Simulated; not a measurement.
# Diffusion barrier of Bi in TiAl

How high is the barrier in TiAl when Bi trades places with a neighbouring Al vacancy? Supercell of 16 sites; relaxed ends, then a climbing-image band.

Method: DFT PBE, scalar-relativistic, plane waves, PAW.

1 further run of the same task is left out (set aside as unsound or not needed).

### 1 The structure to begin with

Symmetry: P4/mmm, No. 123, tetragonal system. The conventional cell has a = 2.822 Å, b = 2.822 Å, c = 4.078 Å, α = 90.00°, β = 90.00°, γ = 90.00°. Ti (site symmetry 4/mmm) has 4 Ti at 2.82 Å and 8 Al at 2.85 Å in its first shell of neighbours. Al (site symmetry 4/mmm) has 4 Al at 2.82 Å and 8 Ti at 2.85 Å in its first shell of neighbours.

Structure file:

```cif
data_structure
_symmetry_space_group_name_H-M 'P 1'
_symmetry_Int_Tables_number 1
_cell_length_a 2.8216
_cell_length_b 2.8216
_cell_length_c 4.0783
_cell_angle_alpha 90.000
_cell_angle_beta 90.000
_cell_angle_gamma 90.000
_cell_volume 32.47
loop_
_atom_site_label
_atom_site_type_symbol
_atom_site_fract_x
_atom_site_fract_y
_atom_site_fract_z
_atom_site_occupancy
Ti1 Ti 0.50000 0.50000 0.50000 1
Al1 Al 0.00000 0.00000 0.00000 1
```

It goes back to an entry of the Materials Project, which need not be the stable form.

This cell was relaxed beforehand with the same method: volume 16.23 Å³/atom, gap on the mesh none (metal).

### 2 Relaxing the first end

The supercell's rows are 2 0 1; 0 -2 -1; 0 2 -1 in vectors of the relaxed cell. Atom 9 is the Bi that will move.

input.yaml reads:

```yaml
crystal:
  lattice:
    - [5.6432814777, 0.0, 4.0782742132]
    - [0.0, -5.6432814777, -4.0782742132]
    - [0.0, 5.6432814777, -4.0782742132]
  atoms:
    - { symbol: Ti, position: [0.25, 0.5, 0.25] }
    - { symbol: Ti, position: [0.25, 0.25, 0.5] }
    - { symbol: Ti, position: [0.25, 0.75, 0.0] }
    - { symbol: Ti, position: [0.25, 0.0, 0.75] }
    - { symbol: Ti, position: [0.75, 0.25, 0.0] }
    - { symbol: Ti, position: [0.75, 0.5, 0.75] }
    - { symbol: Ti, position: [0.75, 0.0, 0.25] }
    - { symbol: Ti, position: [0.75, 0.75, 0.5] }
    - { symbol: Bi, position: [0.5, 0.75, 0.75] }
    - { symbol: Al, position: [0.5, 0.0, 0.5] }
    - { symbol: Al, position: [0.5, 0.25, 0.25] }
    - { symbol: Al, position: [0.0, 0.5, 0.5] }
    - { symbol: Al, position: [0.0, 0.75, 0.25] }
    - { symbol: Al, position: [0.0, 0.25, 0.75] }
    - { symbol: Al, position: [0.0, 0.0, 0.0] }
basis:
  ecutwfc: 420
  xc_grid: 2
kpoints:
  mp_grid: { grid: [4, 4, 4], shift: [0.5, 0.5, 0.5] }
hamiltonian:
  xc: pbe
scf:
  occupations: { method: gaussian, width: 0.1 }
output:
  forces: true
  stress: false
  eigenvalues: true
  write_density: true
  write_potential: true
  elf: true
  volumetric_format: npy
relax:
  adjacent_minimum: "off"
  f_tol: 0.02
  max_steps: 60
```

On the command line:

```sh
$ dft run input.yaml --threads 4 --pin off --max-ram 10240MiB --backend cpu --events-out ev --progress --plain --runs-dir out
```

The program printed, shortened:

```text
Warning: RAYON_NUM_THREADS=4 ignored (pool sized by the plan → 4); use --threads N
[...]
Pseudopotentials: kind: paw
Pseudopotential: Ti, paw, valence charge 12, recommended cutoff 420 eV (normal), Ti.paw
Pseudopotential: Bi, paw, valence charge 15, recommended cutoff 420 eV (normal), Bi.paw
Pseudopotential: Al, paw, valence charge 3, recommended cutoff 420 eV (normal), Al.paw
Functional definition: PBE
[...]
Crystal: 15 atoms, lattice volume = 259.759 Å³
Basis set: ecut = 420 eV, 5097 PW (Γ), exchange–correlation on 96×96×96 points (8 copies of the dense FFT grid, shifted against one another)
Bands: 80, of which v1, the nominal top of the filled ones, is band 65 counted from 1 (64 counted from 0)
Symmetry: 4 space group operations
Space group: Fmm2 (ITA 42), of the structure as read, at distance tolerance 6.4e-5 Å
k-points: 15 of 64 (time reversal used)
[...]
SCF iter   1: F=—  HF=-35621.478182 eV  |F-HF|=—  |Δ(HF+E_count)|=         —  Δρ=3.86e-3  dr2=4.54e-2  ethr=1.77e-3  ⟨swp⟩=6.4  Hψ=4968  notcnv=0
[...]
relax step   1: F+E_penalty+E_count = -35621.47623483 eV  Δ(F+E_penalty+E_count) = +0.000e0 eV  max|allowed force component| = 1.223e0 eV/Å  Δτ_max = 0.0000 Å  (6 SCF iters, dr2 threshold 1.00e-5 eV, accepted)
[...]
relax step   4: F+E_penalty+E_count = -35621.91952605 eV  Δ(F+E_penalty+E_count) = -6.254e-3 eV  max|allowed force component| = 8.766e-2 eV/Å  Δτ_max = 0.0514 Å  (7 SCF iters, dr2 threshold 4.36e-7 eV, accepted)
[...]
relax step   5: F+E_penalty+E_count = -35621.92120202 eV  Δ(F+E_penalty+E_count) = -1.676e-3 eV  max|allowed force component| = 2.983e-2 eV/Å  Δτ_max = 0.0156 Å  (6 SCF iters, dr2 threshold 4.80e-7 eV, accepted)
```

### 3 More of the same log: Bi on a Al site beside a Al vacancy, charge +0, atoms relaxed

Output, continued, shortened:

```text
SCF iter   1: F=—  HF=-35621.921603 eV  |F-HF|=—  |Δ(HF+E_count)|=         —  Δρ=2.30e-4  dr2=3.58e-4  ethr=2.31e-6  ⟨swp⟩=2.0  Hψ=1923  notcnv=0
[...]
SCF iter   6: F=-35621.921460 eV  HF=-35621.921460 eV  |F-HF|=1.76e-9  |Δ(HF+E_count)|=   3.65e-9  Δρ=8.32e-7  dr2=2.46e-9  ethr=1.64e-11  ⟨swp⟩=11.5  Hψ=8527  notcnv=0
[...]
relax step   6: F+E_penalty+E_count = -35621.92146002 eV  Δ(F+E_penalty+E_count) = -2.580e-4 eV  max|allowed force component| = 1.798e-3 eV/Å  Δτ_max = 0.0037 Å  (6 SCF iters, accepted)
SCF converged after 6 iterations
Free energy (F): -35621.921460 eV
[...]
E sigma→0 (E₀):  -35621.890422 eV
Entropy (-TS):   -0.062077 eV (-4.138 meV/atom)
Fermi energy:    11.472579 eV
[...]
--- Forces (eV/Å), atoms counted from 1 ---
  atom   1  Ti    -0.00025366     0.00027444    -0.00002356
  atom   2  Ti     0.00179761     0.00052814     0.00014408
[...]
    - { symbol: Ti, position: [0.24652891323854045, 0.010485375236328587, 0.754022240609326] }
    - { symbol: Ti, position: [0.7534710867614596, 0.2639564619977881, 0.0074933273707855075] }
    - { symbol: Ti, position: [0.7568723937623709, 0.4892325896895675, 0.7434845150872345] }
    - { symbol: Ti, position: [0.7568723937623709, 0.013387878675136494, 0.2676398040728034] }
    - { symbol: Ti, position: [0.7534710867614596, 0.745977759390674, 0.4895146247636714] }
    - { symbol: Bi, position: [0.5, 0.7351569865116779, 0.7648430134883221] }
    - { symbol: Al, position: [0.5, 0.003582782338949153, 0.49641721766105085] }
    - { symbol: Al, position: [0.5, 0.25354287562141453, 0.2464571243785855] }
    - { symbol: Al, position: [-0.01317812002037665, 0.4950639322931035, 0.4917579476865198] }
    - { symbol: Al, position: [-0.003478462468669575, 0.7482552449970167, 0.24826629253431376] }
    - { symbol: Al, position: [0.003478462468669575, 0.25173370746568624, 0.7517447550029833] }
    - { symbol: Al, position: [0.01317812002037665, 0.008242052313480195, 0.004936067706896456] }
```

It took 40 s on 4 threads of Intel Xeon Platinum 8488C (Sapphire Rapids), shared host; peak memory 0.95 GiB.

The steps of the relaxation:

```tsv
step	energy from step 1 (eV/cell)	largest force component (eV/Å)
1	0.0000	1.2226
2	-0.3580	0.5316
3	-0.4370	0.0835
4	-0.4433	0.0877
5	-0.4450	0.0298
6	-0.4452	0.0018
```

Step 1 is the start.

The atom that moved most is Bi9, by 0.17 Å.

For the maps the cell is shifted so that the defect's site lies at its middle.

Density in a lattice plane of the grid's cell (edges 6.96 and 6.96 Å, at 0.507 of the third edge), which holds Ti and Bi and Al.

Ten even steps from ' ' (0.07 e/Å³) to '@' (9.51 e/Å³):
```
                                                
                                                
          ..::..                                
        ..++##++::                              
      ..++@@@@**::                              
      ::++%%##--                                
      ..::--::            ..                    
                      ..----::..                
                    ::++****==..                
                  ..==##%%**--..                
                  ..==++++==..                  
                    ..::::..                    
                                      ..        
                                  ::++++::      
                                --##@@%%==      
                              ..==@@@@##::      
                                ::====::        
                                                
                                                
                                                
```
Columns run along the first of these edges and rows up along the second, over one cell in 24 and 20 even steps from the bottom left corner. Atoms in the plane (fractional): Ti at (0.24, 0.75), Ti at (0.75, 0.23), Bi at (0.50, 0.51), Al at (1.00, 0.99).

ELF in the same plane.

Values, 12 rows by 12 columns:
```
0.05 0.57 0.43 0.21 0.17 0.32 0.52 0.29 0.26 0.55 0.63 0.08
0.68 0.36 0.23 0.63 0.39 0.13 0.31 0.17 0.17 0.35 0.52 0.59
0.59 0.17 0.60 0.14 0.54 0.16 0.43 0.40 0.30 0.26 0.38 0.56
0.47 0.18 0.57 0.62 0.15 0.45 0.46 0.44 0.41 0.31 0.29 0.43
0.42 0.13 0.13 0.14 0.39 0.43 0.20 0.29 0.42 0.39 0.31 0.39
0.51 0.48 0.44 0.44 0.42 0.23 0.16 0.26 0.43 0.43 0.42 0.45
0.55 0.59 0.49 0.43 0.39 0.33 0.28 0.41 0.39 0.23 0.20 0.27
0.56 0.57 0.40 0.33 0.37 0.39 0.43 0.38 0.11 0.52 0.38 0.12
0.61 0.57 0.37 0.26 0.30 0.41 0.44 0.15 0.58 0.14 0.61 0.16
0.67 0.57 0.42 0.31 0.26 0.34 0.44 0.18 0.58 0.54 0.32 0.36
0.24 0.27 0.55 0.47 0.36 0.43 0.54 0.16 0.16 0.18 0.32 0.62
0.24 0.17 0.67 0.58 0.49 0.57 0.66 0.40 0.27 0.50 0.73 0.10
```
Columns run along the first of these edges and rows up along the second, over one cell in 12 and 12 even steps from the bottom left corner. Atoms in the plane (fractional): Ti at (0.24, 0.75), Ti at (0.75, 0.23), Bi at (0.50, 0.51), Al at (1.00, 0.99).

Both are smooth fields of the valence electrons: close to the nuclei they are not physical.


### 4 Variant: xc_grid 1, eigensolver.kind davidson, accuracy high

input.yaml reads:

```yaml
crystal:
  lattice:
    - [5.6432814777, 0.0, 4.0782742132]
    - [0.0, -5.6432814777, -4.0782742132]
    - [0.0, 5.6432814777, -4.0782742132]
  atoms:
    - { symbol: Ti, position: [0.2465289132, 0.4925066726, 0.236043538] }
    - { symbol: Ti, position: [0.2431276062, 0.2323601959, 0.4866121213] }
    - { symbol: Ti, position: [0.2431276062, 0.7565154849, 0.0107674103] }
    - { symbol: Ti, position: [0.2465289132, 0.0104853752, 0.7540222406] }
    - { symbol: Ti, position: [0.7534710868, 0.263956462, 0.0074933274] }
    - { symbol: Ti, position: [0.7568723938, 0.4892325897, 0.7434845151] }
    - { symbol: Ti, position: [0.7568723938, 0.0133878787, 0.2676398041] }
    - { symbol: Ti, position: [0.7534710868, 0.7459777594, 0.4895146248] }
    - { symbol: Bi, position: [0.5, 0.7351569865, 0.7648430135] }
    - { symbol: Al, position: [0.5, 0.0035827823, 0.4964172177] }
    - { symbol: Al, position: [0.5, 0.2535428756, 0.2464571244] }
    - { symbol: Al, position: [-0.01317812, 0.4950639323, 0.4917579477] }
    - { symbol: Al, position: [-0.0034784625, 0.748255245, 0.2482662925] }
    - { symbol: Al, position: [0.0034784625, 0.2517337075, 0.751744755] }
    - { symbol: Al, position: [0.01317812, 0.0082420523, 0.0049360677] }
basis:
  ecutwfc: 420
  xc_grid: 1
kpoints:
  mp_grid: { grid: [4, 4, 4], shift: [0.5, 0.5, 0.5] }
hamiltonian:
  xc: pbe
scf:
  occupations: { method: gaussian, width: 0.1 }
  eigensolver: { kind: davidson }
output:
  forces: true
  eigenvalues: true
accuracy: high
```

On the command line:

```sh
$ dft run input.yaml --threads 4 --pin off --max-ram 10240MiB --backend cpu --events-out ev --progress --plain --runs-dir out
```

The program printed, shortened:

```text
Warning: RAYON_NUM_THREADS=4 ignored (pool sized by the plan → 4); use --threads N
[...]
[... 5 set-up lines as earlier in the session ...]
[...]
Crystal: 15 atoms, lattice volume = 259.759 Å³
Basis set: ecut = 420 eV, 5097 PW (Γ)
Bands: 80, of which v1, the nominal top of the filled ones, is band 65 counted from 1 (64 counted from 0)
[... 2 set-up lines as earlier in the session ...]
k-points: 15 of 64 (time reversal used)
[...]
SCF iter   1: F=—  HF=-35621.915367 eV  |F-HF|=—  |Δ(HF+E_count)|=         —  Δρ=3.98e-3  dr2=4.29e-2  ethr=1.77e-3  ⟨swp⟩=7.5  Hψ=5577  notcnv=1
[...]
SCF iter   9: F=-35621.921487 eV  HF=-35621.921487 eV  |F-HF|=1.42e-8  |Δ(HF+E_count)|=   3.80e-9  Δρ=1.91e-6  dr2=1.82e-8  ethr=1.15e-10  ⟨swp⟩=4.3  Hψ=2589  notcnv=0  defer=1
[...]
SCF converged after 9 iterations
Free energy (F): -35621.921487 eV
[...]
E sigma→0 (E₀):  -35621.890449 eV
Entropy (-TS):   -0.062077 eV (-4.138 meV/atom)
Fermi energy:    11.472560 eV
[...]
--- Forces (eV/Å), atoms counted from 1 ---
  atom   1  Ti    -0.00022557     0.00026583    -0.00005266
  atom   2  Ti     0.00180806     0.00053224     0.00012410
  atom   3  Ti     0.00180806     0.00053224    -0.00012410
  atom   4  Ti    -0.00022557     0.00026583     0.00005266
  atom   5  Ti     0.00022557     0.00026583     0.00005266
  atom   6  Ti    -0.00180806     0.00053224     0.00012410
  atom   7  Ti    -0.00180806     0.00053224    -0.00012410
  atom   8  Ti     0.00022557     0.00026583    -0.00005266
[...]
--- Band table (eV; the first three rows and the last of 15) ---
[...]
```

It took 11 s on 4 threads of Intel Xeon Platinum 8488C (Sapphire Rapids), shared host; peak memory 0.92 GiB.

```tsv
run	ending	energy change	gap (eV)	force (eV/Å)	cycles	time
step 2	converged	0	0.00	0.00	-	40 s
variant	converged	0.0 meV/atom	0.00	0.00	9	11 s
```

Changing the numerical grids, solver and accuracy level leaves the energy as it was (0.0 meV/atom).

### 5 Relaxing the second end

Bi now sits on the site that was empty.

input.yaml: that of step 2 with these lines changed.

```diff
@@ -14,3 +14,3 @@
     - { symbol: Ti, position: [0.75, 0.75, 0.5] }
-    - { symbol: Bi, position: [0.5, 0.75, 0.75] }
+    - { symbol: Bi, position: [0.5, 0.5, 1.0] }
     - { symbol: Al, position: [0.5, 0.0, 0.5] }
```

On the command line:

```sh
$ dft run input.yaml --threads 4 --pin off --max-ram 10240MiB --backend cpu --events-out ev --progress --plain --runs-dir out
```

The program printed, shortened:

```text
Warning: RAYON_NUM_THREADS=4 ignored (pool sized by the plan → 4); use --threads N
[...]
[... 5 set-up lines as earlier in the session ...]
[...]
Crystal: 15 atoms, lattice volume = 259.759 Å³
Basis set: ecut = 420 eV, 5097 PW (Γ), exchange–correlation on 96×96×96 points (8 copies of the dense FFT grid, shifted against one another)
Bands: 80, of which v1, the nominal top of the filled ones, is band 65 counted from 1 (64 counted from 0)
[... 2 set-up lines as earlier in the session ...]
k-points: 15 of 64 (time reversal used)
[...]
SCF iter   1: F=—  HF=-35621.478221 eV  |F-HF|=—  |Δ(HF+E_count)|=         —  Δρ=3.87e-3  dr2=4.54e-2  ethr=1.77e-3  ⟨swp⟩=6.5  Hψ=4986  notcnv=0
[...]
relax step   1: F+E_penalty+E_count = -35621.47623483 eV  Δ(F+E_penalty+E_count) = +0.000e0 eV  max|allowed force component| = 1.223e0 eV/Å  Δτ_max = 0.0000 Å  (6 SCF iters, dr2 threshold 1.00e-5 eV, accepted)
[...]
relax step   4: F+E_penalty+E_count = -35621.91952600 eV  Δ(F+E_penalty+E_count) = -6.254e-3 eV  max|allowed force component| = 8.766e-2 eV/Å  Δτ_max = 0.0514 Å  (7 SCF iters, dr2 threshold 4.36e-7 eV, accepted)
[...]
relax step   5: F+E_penalty+E_count = -35621.92120202 eV  Δ(F+E_penalty+E_count) = -1.676e-3 eV  max|allowed force component| = 2.983e-2 eV/Å  Δτ_max = 0.0156 Å  (6 SCF iters, dr2 threshold 4.80e-7 eV, accepted)
[...]
SCF iter   2: F=—  HF=-35621.921564 eV  |F-HF|=—  |Δ(HF+E_count)|=   3.14e-5  Δρ=1.34e-4  dr2=1.44e-4  ethr=2.77e-7  ⟨swp⟩=1.0  Hψ=1380  notcnv=0
```

### 6 More of the same log: Bi after trading places with the vacancy, charge +0, atoms relaxed

The log, continued, shortened:

```text
SCF iter   3: F=—  HF=-35621.921528 eV  |F-HF|=—  |Δ(HF+E_count)|=   3.62e-5  Δρ=1.79e-5  dr2=2.43e-6  ethr=1.11e-7  ⟨swp⟩=2.0  Hψ=1510  notcnv=0
[...]
SCF iter   6: F=-35621.921460 eV  HF=-35621.921460 eV  |F-HF|=1.75e-9  |Δ(HF+E_count)|=   3.59e-9  Δρ=8.34e-7  dr2=2.47e-9  ethr=1.63e-11  ⟨swp⟩=11.5  Hψ=8525  notcnv=0
[...]
relax step   6: F+E_penalty+E_count = -35621.92146002 eV  Δ(F+E_penalty+E_count) = -2.580e-4 eV  max|allowed force component| = 1.797e-3 eV/Å  Δτ_max = 0.0037 Å  (6 SCF iters, accepted)
SCF converged after 6 iterations
Free energy (F): -35621.921460 eV
[...]
E sigma→0 (E₀):  -35621.890422 eV
Entropy (-TS):   -0.062077 eV (-4.138 meV/atom)
Fermi energy:    11.472579 eV
[...]
--- Forces (eV/Å), atoms counted from 1 ---
  atom   1  Ti    -0.00025375    -0.00027433     0.00002357
  atom   2  Ti     0.00179746    -0.00052821     0.00014413
[...]
    - { symbol: Ti, position: [0.7534710851279466, 0.23951462174942867, -0.004022244422716759] }
    - { symbol: Ti, position: [0.7568723917007881, 0.4934845165930261, 0.739232591026941] }
    - { symbol: Ti, position: [0.7568723917007881, 0.017639800673847017, 0.263387875107762] }
    - { symbol: Ti, position: [0.7534710851279466, 0.7574933295506634, 0.5139564633785179] }
    - { symbol: Bi, position: [0.5, 0.5148430107903342, 0.9851569892096658] }
    - { symbol: Al, position: [0.5, -0.0035428759276498467, 0.5035428759276499] }
    - { symbol: Al, position: [0.5, 0.24641721608684128, 0.2535827839131587] }
    - { symbol: Al, position: [0.0034784548384620764, 0.5017447524774782, 0.5017337023609839] }
    - { symbol: Al, position: [0.013178118187317841, 0.7549360668224186, 0.2582420513648992] }
    - { symbol: Al, position: [-0.013178118187317841, 0.2417579486351008, 0.7450639331775814] }
    - { symbol: Al, position: [-0.0034784548384620764, -0.0017337023609838964, -0.0017447524774781805] }
```

It took 41 s on 4 threads of Intel Xeon Platinum 8488C (Sapphire Rapids), shared host; peak memory 0.94 GiB.

The steps of the relaxation:

```tsv
step	energy from step 1 (eV/cell)	largest force component (eV/Å)
1	0.0000	1.2226
2	-0.3580	0.5316
3	-0.4370	0.0835
4	-0.4433	0.0877
5	-0.4450	0.0298
6	-0.4452	0.0018
```

Step 1 is the start.

The atom that moved most is Bi9, by 0.17 Å.

For the maps the cell is shifted so that the defect's site lies at its middle.

Density in a lattice plane of the grid's cell (edges 6.96 and 6.96 Å, at 0.465 of the third edge), which holds Ti and Bi and Al.

Ten even steps from ' ' (0.07 e/Å³) to '@' (9.93 e/Å³):
```
                                                
                                                
          ::====::                              
        --##@@##--                              
      ..++@@@@**::                              
      ..--++==::                                
          ..                                    
                      ....::..                  
                    ::==++++--..                
                  ..==**##++--                  
                  ::==****==..                  
                  ..::--::..                    
                                    ::--::      
                                ..==####==..    
                                --##@@%%==..    
                                --**##==..      
                                ..::::          
                                                
                                                
                                                
```
Columns run along the first of these edges and rows up along the second, over one cell in 24 and 20 even steps from the bottom left corner. Atoms in the plane (fractional): Ti at (0.25, 0.77), Ti at (0.76, 0.25), Bi at (0.50, 0.50), Al at (0.00, 0.02).

ELF in the same plane.

Ten even steps from ' ' (0.04) to '@' (0.75):
```
  ::##@@##==::......--##%%%%##########%%%%++    
++##%%++::::====::..::++####****++****##**++----
%%%%++..::**%%##**::..==****++======++++++**##%%
%%++::--##++..==##--..==****++==------==++**##%%
##==..++##::..****....==++++++==--------==++**##
**--..==########::..--++**++++====------==++**##
**--....==++==....--++++++==========----====++**
++--..........::==++++++==========++======++****
**++==========++++++==::....--++++++++++++******
**********++++++++++::  ..  --++++++++++++++++**
**##****++++++++++==..    ::==++++==--::::::--++
**##**++++==++++++++------++++++--....::..  ..--
**##**++======++++++++++++**++::..==####**::..--
####**++==----==++++********--..==##++==##++..==
%%%%##**==--------==++++++==..--%%==  --%%==..++
%%%%%%**++==--::....::--==::..==##**++%%++..--##
%%##******++==::......--==--....==****==..::**%%
....::**%%##++--....::==++==::....::::::--**##==
..    **@@%%**==----==**%%##++==--==++**%%##--  
--  ::%%@@%%**==----++%%@@@@%%######%%%%%%**  ..
```
Columns run along the first of these edges and rows up along the second, over one cell in 24 and 20 even steps from the bottom left corner. Atoms in the plane (fractional): Ti at (0.25, 0.77), Ti at (0.76, 0.25), Bi at (0.50, 0.50), Al at (0.00, 0.02).

Both are smooth fields of the valence electrons: close to the nuclei they are not physical.

The highest ELF values outside the cores: 0.81 beside Al, off the lines to its neighbours, 1.2 Å from Al; 0.78 on the Al–Ti line, 1.1 Å from Al; 0.71 on the Al–Al line, 1.2 Å from Al.

(Part 1 of 2 ends here.)
